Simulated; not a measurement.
# C₇H₁₂O₂: one molecule under many settings, part 2 of 2

Gaussian basis; the settings change from run to run. Earlier steps stand in the parts before.

## (8) r2SCANh/aug-pcseg-2

Set apart from the defaults: atoms shaken by 0.15 Å, density fitting with cc-pVTZ-jkfit, D3(BJ) with three-body dispersion.

Contents of in.yaml:

```yaml
crystal:
  periodic: [false, false, false]
  atoms:
    - {symbol: C, position_ang: [0.320011, -1.827083, -1.835223]}
    - {symbol: C, position_ang: [0.538605, -1.449415, -0.281075]}
    - {symbol: C, position_ang: [0.237272, 0.188466, -0.102847]}
    - {symbol: C, position_ang: [-0.999318, 0.557087, -0.698776]}
    - {symbol: C, position_ang: [-2.365613, 0.137334, 0.058107]}
    - {symbol: O, position_ang: [-0.810437, 1.843456, -1.039728]}
    - {symbol: C, position_ang: [0.655935, 0.479790, 1.387967]}
    - {symbol: C, position_ang: [1.272568, 1.514057, 1.502300]}
    - {symbol: O, position_ang: [0.490795, -0.111819, 2.364079]}
    - {symbol: H, position_ang: [1.067193, -1.311208, -2.536851]}
    - {symbol: H, position_ang: [-0.480547, -1.569506, -2.158032]}
    - {symbol: H, position_ang: [0.460756, -2.922123, -1.646194]}
    - {symbol: H, position_ang: [-0.209504, -1.662674, 0.418418]}
    - {symbol: H, position_ang: [1.289030, -1.853940, -0.072747]}
    - {symbol: H, position_ang: [1.149915, 0.772029, -0.622404]}
    - {symbol: H, position_ang: [-2.447468, -0.209804, 1.044106]}
    - {symbol: H, position_ang: [-2.860467, 0.620428, -0.112983]}
    - {symbol: H, position_ang: [-2.295094, -0.741407, -0.541340]}
    - {symbol: H, position_ang: [0.954795, 2.953662, 0.701675]}
    - {symbol: H, position_ang: [1.236795, 1.901305, 2.552956]}
    - {symbol: H, position_ang: [2.513108, 1.975339, 1.133099]}
basis:
  gaussian: {orbitals: aug-pcseg-2, fitting: {mean_field: cc-pVTZ-jkfit}}
hamiltonian: {xc: {name: r2SCANh}, dispersion: d3bjatm}
output: {forces: true}
```

The run is started by

```bash
$ dft run in.yaml --threads 5 --pin off --events-out ev --progress --plain --max-ram 66560MiB --backend cuda --devices 0, --max-vram 37GiB
```

The program printed, shortened:

```text
Functional definition: r2SCANh
  name "r2SCANh"
  cite "Bursch, Neugebauer, Ehlert & Grimme, J. Chem. Phys. 156, 134105 (2022) doi:10.1063/5.0086040"
  cite "Furness, Kaplan, Ning, Perdew & Sun, J. Phys. Chem. Lett. 11, 8208 (2020) doi:10.1021/acs.jpclett.0c02405"
  cite "Furness, Kaplan, Ning, Perdew & Sun, J. Phys. Chem. Lett. 11, 9248 (2020) doi:10.1021/acs.jpclett.0c03077"
  parent r2scan
[...]
1071 factors; integrals over basis functions are off by at most 8.4e-1 eV
[...]
mean field -11528.83194090 eV, -423.6767593051 hartree, gradient 1.9e-5 eV, S^2 0.000000; 0 other end points of the search recorded, 0 dependent functions left out
[...]
reference -11528.83196954 eV, -423.6767603578 hartree; 35, 35 occupied and 655, 655 virtual orbitals, 1071 factors
Total energy: -11529.00956564 eV, -423.6832868940 hartree
[...]
Atom 11 at     0.460756    -2.922123    -1.646194 Å, force    -0.219484     0.720996    -1.705190 eV/Å
Atom 12 at    -0.209504    -1.662674     0.418418 Å, force    -1.457819    -1.851775     0.448834 eV/Å
Atom 13 at     1.289030    -1.853940    -0.072747 Å, force    11.902091    -4.987339     3.882865 eV/Å
Atom 14 at     1.149915     0.772029    -0.622404 Å, force    -2.423351    -1.266090     0.636806 eV/Å
Atom 15 at    -2.447468    -0.209804     1.044106 Å, force     1.199816    -0.086708     1.473117 eV/Å
Atom 16 at    -2.860467     0.620428    -0.112983 Å, force   -30.210207    28.786666   -10.830497 eV/Å
Atom 17 at    -2.295094    -0.741407    -0.541340 Å, force    -2.017414    -1.410390    -0.394400 eV/Å
Atom 18 at     0.954795     2.953662     0.701675 Å, force     0.077480    -3.659559     1.503353 eV/Å
Atom 19 at     1.236795     1.901305     2.552956 Å, force     0.322323    -0.154549    -1.122245 eV/Å
Atom 20 at     2.513108     1.975339     1.133099 Å, force    -3.713505    -2.360218     0.683257 eV/Å
Dipole moment:     0.173964    -0.232455    -0.022140 e Å
```

Wall time 13 s (1 × H100 (card shared with other runs) with 5 threads of AMD EPYC 7R13, shared host); peak host memory 1.3 GiB.

Largest force 43.112 eV/Å, dipole 1.40 D.

## (9) HSE06/def2-TZVP

Options: charge -1, multiplicity 2, atoms shaken by 0.03 Å, finite nuclei, relativity set to scalar.

Contents of in.yaml:

```yaml
crystal:
  periodic: [false, false, false]
  atoms:
    - {symbol: C, position_ang: [0.326178, -1.675585, -1.812437]}
    - {symbol: C, position_ang: [0.479744, -1.328549, -0.340718]}
    - {symbol: C, position_ang: [0.463603, 0.148628, -0.094690]}
    - {symbol: C, position_ang: [-0.916062, 0.849601, -0.413465]}
    - {symbol: C, position_ang: [-2.165922, 0.034786, 0.090118]}
    - {symbol: O, position_ang: [-0.980128, 1.857208, -1.028662]}
    - {symbol: C, position_ang: [0.676441, 0.524641, 1.355030]}
    - {symbol: C, position_ang: [1.442641, 1.882255, 1.556741]}
    - {symbol: O, position_ang: [0.415944, -0.186996, 2.209398]}
    - {symbol: H, position_ang: [1.072914, -1.252627, -2.392109]}
    - {symbol: H, position_ang: [-0.670402, -1.435309, -2.139834]}
    - {symbol: H, position_ang: [0.379937, -2.793654, -1.875133]}
    - {symbol: H, position_ang: [-0.271134, -1.832668, 0.335233]}
    - {symbol: H, position_ang: [1.435976, -1.718950, 0.069330]}
    - {symbol: H, position_ang: [1.151708, 0.687836, -0.682995]}
    - {symbol: H, position_ang: [-2.019786, -0.247594, 1.038463]}
    - {symbol: H, position_ang: [-3.039599, 0.719848, -0.028992]}
    - {symbol: H, position_ang: [-2.336641, -0.840017, -0.569317]}
    - {symbol: H, position_ang: [0.881590, 2.688155, 1.001617]}
    - {symbol: H, position_ang: [1.391491, 2.154535, 2.620006]}
    - {symbol: H, position_ang: [2.424965, 1.788247, 1.230381]}
basis:
  gaussian: {orbitals: def2-TZVP, nuclear_model: gaussian}
total_charge: -1
magnetization: {spin_polarized: true, initial_magnetization: 1}
hamiltonian: {xc: {name: HSE06}, pseudopotentials: {relativity: scalar}}
output: {forces: true}
```

The command is unchanged.

The program printed:

```text
Functional definition: HSE06
  name "HSE06"
  cite "Heyd, Scuseria & Ernzerhof, J. Chem. Phys. 118, 8207 (2003) doi:10.1063/1.1564060"
  cite "Krukau, Vydrov, Izmaylov & Scuseria, J. Chem. Phys. 125, 224106 (2006) doi:10.1063/1.2404663"
  cite "Heyd & Scuseria, J. Chem. Phys. 120, 7274 (2004) doi:10.1063/1.1668634"
  cite "Ernzerhof & Perdew, J. Chem. Phys. 109, 3313 (1998) doi:10.1063/1.476928"
  cite "Perdew, Burke & Ernzerhof, Phys. Rev. Lett. 77, 3865 (1996) doi:10.1103/PhysRevLett.77.3865"
  parent pbe
  parameter a = 0.25
  parameter omega = 0.11/bohr
  # The whole range is PBE's own exchange, as in plane waves. The composition of these papers is wPBEh.
  exchange = pbe_x - a*pbe_x_sr(omega) + a*exact_x_sr(omega)
  correlation = pbe_c
2090 factors; their error is unknown
151 factors; integrals over basis functions are off by at most 2.4e-7 eV
mean field evaluation 1: about -11529.7533 eV, gradient 5.6e1 eV
mean field evaluation 2: about -11514.8456 eV, gradient 7.6e1 eV
mean field evaluation 4: about -11543.0961 eV, gradient 4.5e0 eV
mean field evaluation 8: about -11543.2124 eV, gradient 1.6e-1 eV
mean field evaluation 16: about -11543.1962 eV, gradient 2.2e-3 eV
mean field -11543.19623638 eV, -424.2046374274 hartree, gradient 7.8e-5 eV, S^2 0.755663; 1 other end points of the search recorded, 0 dependent functions left out
the calculation of the forces begins
reference -11543.19629012 eV, -424.2046394025 hartree; 36, 35 occupied and 315, 316 virtual orbitals, 2090 factors
Total energy: -11543.19629012 eV, -424.2046394025 hartree
Relativity: scalar
Atom 0 at     0.326178    -1.675585    -1.812437 Å, force    -1.397536    -2.653422     2.155676 eV/Å
Atom 1 at     0.479744    -1.328549    -0.340718 Å, force     0.305305    -0.510555     0.933601 eV/Å
Atom 2 at     0.463603     0.148628    -0.094690 Å, force    -2.043627     0.648463     0.749904 eV/Å
Atom 3 at    -0.916062     0.849601    -0.413465 Å, force     0.689918    -5.810716     3.323423 eV/Å
Atom 4 at    -2.165922     0.034786     0.090118 Å, force    -0.016529     2.511317    -4.459394 eV/Å
Atom 5 at    -0.980128     1.857208    -1.028662 Å, force    -0.491866     4.782006    -2.802460 eV/Å
Atom 6 at     0.676441     0.524641     1.355030 Å, force     2.590846     5.882879    -7.269621 eV/Å
Atom 7 at     1.442641     1.882255     1.556741 Å, force    -3.726270     0.245085     0.453800 eV/Å
Atom 8 at     0.415944    -0.186996     2.209398 Å, force    -2.279184    -5.734244     7.668532 eV/Å
Atom 9 at     1.072914    -1.252627    -2.392109 Å, force     1.365286     0.963964    -1.315746 eV/Å
Atom 10 at    -0.670402    -1.435309    -2.139834 Å, force    -0.346352     0.491536    -0.442148 eV/Å
Atom 11 at     0.379937    -2.793654    -1.875133 Å, force     0.153924     0.650184    -0.326396 eV/Å
Atom 12 at    -0.271134    -1.832668     0.335233 Å, force     0.456308     0.496830    -0.919108 eV/Å
Atom 13 at     1.435976    -1.718950     0.069330 Å, force    -0.138247    -0.004173    -0.364017 eV/Å
Atom 14 at     1.151708     0.687836    -0.682995 Å, force     1.129713     0.521112    -1.110212 eV/Å
Atom 15 at    -2.019786    -0.247594     1.038463 Å, force     0.313547    -1.306721     3.789413 eV/Å
Atom 16 at    -3.039599     0.719848    -0.028992 Å, force     0.450559    -0.518796     0.272601 eV/Å
Atom 17 at    -2.336641    -0.840017    -0.569317 Å, force    -0.061711     0.063173     0.245963 eV/Å
Atom 18 at     0.881590     2.688155     1.001617 Å, force     0.804644    -0.613358     0.222409 eV/Å
Atom 19 at     1.391491     2.154535     2.620006 Å, force     0.217187    -0.135655    -0.104771 eV/Å
Atom 20 at     2.424965     1.788247     1.230381 Å, force     2.024083     0.031091    -0.701449 eV/Å
Dipole moment:     0.315945    -0.516960    -0.239317 e Å
```

Run time: 14 s. Hardware: 1 × H100 (card shared with other runs) with 5 threads of AMD EPYC 7R13, shared host.

Largest force 9.843 eV/Å, ⟨S²⟩ 0.756.

## (10) r2SCAN0/def2-TZVPP

This run has charge +1, multiplicity 2, D3(BJ) with three-body dispersion.

Contents of in.yaml:

```yaml
crystal:
  periodic: [false, false, false]
  atoms:
    - {symbol: C, position_ang: [0.307204, -1.713651, -1.783909]}
    - {symbol: C, position_ang: [0.479836, -1.332475, -0.324017]}
    - {symbol: C, position_ang: [0.415851, 0.172638, -0.098851]}
    - {symbol: C, position_ang: [-0.943957, 0.798672, -0.416183]}
    - {symbol: C, position_ang: [-2.164937, 0.063069, 0.053610]}
    - {symbol: O, position_ang: [-1.007654, 1.862469, -0.980116]}
    - {symbol: C, position_ang: [0.711771, 0.545913, 1.352696]}
    - {symbol: C, position_ang: [1.388843, 1.866640, 1.561710]}
    - {symbol: O, position_ang: [0.390956, -0.178597, 2.261153]}
    - {symbol: H, position_ang: [1.080707, -1.255329, -2.405707]}
    - {symbol: H, position_ang: [-0.659232, -1.390453, -2.180567]}
    - {symbol: H, position_ang: [0.372121, -2.795487, -1.915938]}
    - {symbol: H, position_ang: [-0.266017, -1.825184, 0.302693]}
    - {symbol: H, position_ang: [1.448072, -1.689608, 0.039161]}
    - {symbol: H, position_ang: [1.129487, 0.694874, -0.742024]}
    - {symbol: H, position_ang: [-2.036534, -0.274969, 1.084808]}
    - {symbol: H, position_ang: [-3.034995, 0.710576, -0.035381]}
    - {symbol: H, position_ang: [-2.319358, -0.830577, -0.557237]}
    - {symbol: H, position_ang: [0.898551, 2.640332, 0.964774]}
    - {symbol: H, position_ang: [1.388818, 2.132024, 2.617248]}
    - {symbol: H, position_ang: [2.420479, 1.799125, 1.202078]}
basis:
  gaussian: {orbitals: def2-TZVPP}
total_charge: 1
magnetization: {spin_polarized: true, initial_magnetization: 1}
hamiltonian: {xc: {name: r2SCAN0}, dispersion: d3bjatm}
output: {forces: true}
```

Same command.

The program printed, shortened:

```text
Functional definition: r2SCAN0
  name "r2SCAN0"
  cite "Bursch, Neugebauer, Ehlert & Grimme, J. Chem. Phys. 156, 134105 (2022) doi:10.1063/5.0086040"
  cite "Furness, Kaplan, Ning, Perdew & Sun, J. Phys. Chem. Lett. 11, 8208 (2020) doi:10.1021/acs.jpclett.0c02405"
  cite "Furness, Kaplan, Ning, Perdew & Sun, J. Phys. Chem. Lett. 11, 9248 (2020) doi:10.1021/acs.jpclett.0c03077"
  parent r2scan
[...]
2270 factors; their error is unknown
[...]
mean field -11536.59043887 eV, -423.9618788466 hartree, gradient 1.7e-5 eV, S^2 0.777545; 2 other end points of the search recorded, 0 dependent functions left out
[...]
reference -11536.59045200 eV, -423.9618793290 hartree; 35, 34 occupied and 412, 413 virtual orbitals, 2270 factors
Total energy: -11536.77565732 eV, -423.9686854992 hartree
Atom 0 at     0.307204    -1.713651    -1.783909 Å, force     0.061881     0.093673    -0.273620 eV/Å
[...]
Atom 11 at     0.372121    -2.795487    -1.915938 Å, force    -0.002508     0.254444     0.104160 eV/Å
Atom 12 at    -0.266017    -1.825184     0.302693 Å, force     0.117450     0.061526    -0.018525 eV/Å
Atom 13 at     1.448072    -1.689608     0.039161 Å, force    -0.095169     0.180340    -0.050457 eV/Å
Atom 14 at     1.129487     0.694874    -0.742024 Å, force     0.049327    -0.047922     0.237288 eV/Å
Atom 15 at    -2.036534    -0.274969     1.084808 Å, force     0.086926     0.118745    -0.187252 eV/Å
Atom 16 at    -3.034995     0.710576    -0.035381 Å, force     0.178747    -0.110499     0.013262 eV/Å
Atom 17 at    -2.319358    -0.830577    -0.557237 Å, force     0.152940     0.170309     0.017095 eV/Å
Atom 18 at     0.898551     2.640332     0.964774 Å, force     0.031576    -0.197888     0.073479 eV/Å
Atom 19 at     1.388818     2.132024     2.617248 Å, force    -0.030059    -0.115719    -0.209380 eV/Å
Atom 20 at     2.420479     1.799125     1.202078 Å, force    -0.167788    -0.066707     0.028630 eV/Å
Dipole moment:     0.087095     0.084884    -0.000276 e Å
```

Run time: 23 s. Hardware: 1 × H100 (card shared with other runs) with 5 threads of AMD EPYC 7R13, shared host; peak host memory 1.1 GiB.

Largest force 1.999 eV/Å, ⟨S²⟩ 0.778.

## (11) The runs in one table

| level | charge | multiplicity | geometry | functions | energy (eV) | time |
| --- | --- | --- | --- | --- | --- | --- |
| B97M-V/cc-pVTZ | 0 | 1 | scaled | 438 | -11551.443 | 23 s |
| RPBE/6-31G* | 0 | 3 | relaxed | 159 | -11546.027 | 18 s |
| PBEsol/STO-3G | 0 | 1 | relaxed | 57 | -11346.248 | 4.4 s |
| wB97X-V/def2-SVP | 0 | 1 | relaxed | 186 | -11542.633 | 43 s |
| B3LYP5/cc-pVDZ | 0 | 1 | relaxed | 186 | -11542.570 | 9.1 s |
| HSE06/def2-mTZVP | 0 | 3 | shaken | 217 | -11535.013 | 35 s |
| r2SCANh/aug-pcseg-2 | 0 | 1 | shaken | 690 | -11529.010 | 13 s |
| HSE06/def2-TZVP | -1 | 2 | shaken | 351 | -11543.196 | 14 s |
| r2SCAN0/def2-TZVPP | 1 | 2 | relaxed | 447 | -11536.776 | 23 s |

## (12) Summary of results

What follows sums up all 2 parts.

```
                                         quantity                   value
                                             runs                       9
                                         quickest    PBEsol/STO-3G, 4.4 s
                                          slowest  wB97X-V/def2-SVP, 43 s
spread of total energies, same state and geometry                196.4 eV
```

Run time spans a factor of 10, from PBEsol/STO-3G to wB97X-V/def2-SVP. The jobs differ in tasks and options as well as level. The totals spread over 196 eV; they can't be compared across methods or bases. At the PBE0-D4/def2-TZVP geometry and in the same state, runs without warnings or point charges leave forces up to 0.48 eV/Å (wB97X-V/def2-SVP), against 43.1 eV/Å where the atoms were moved.
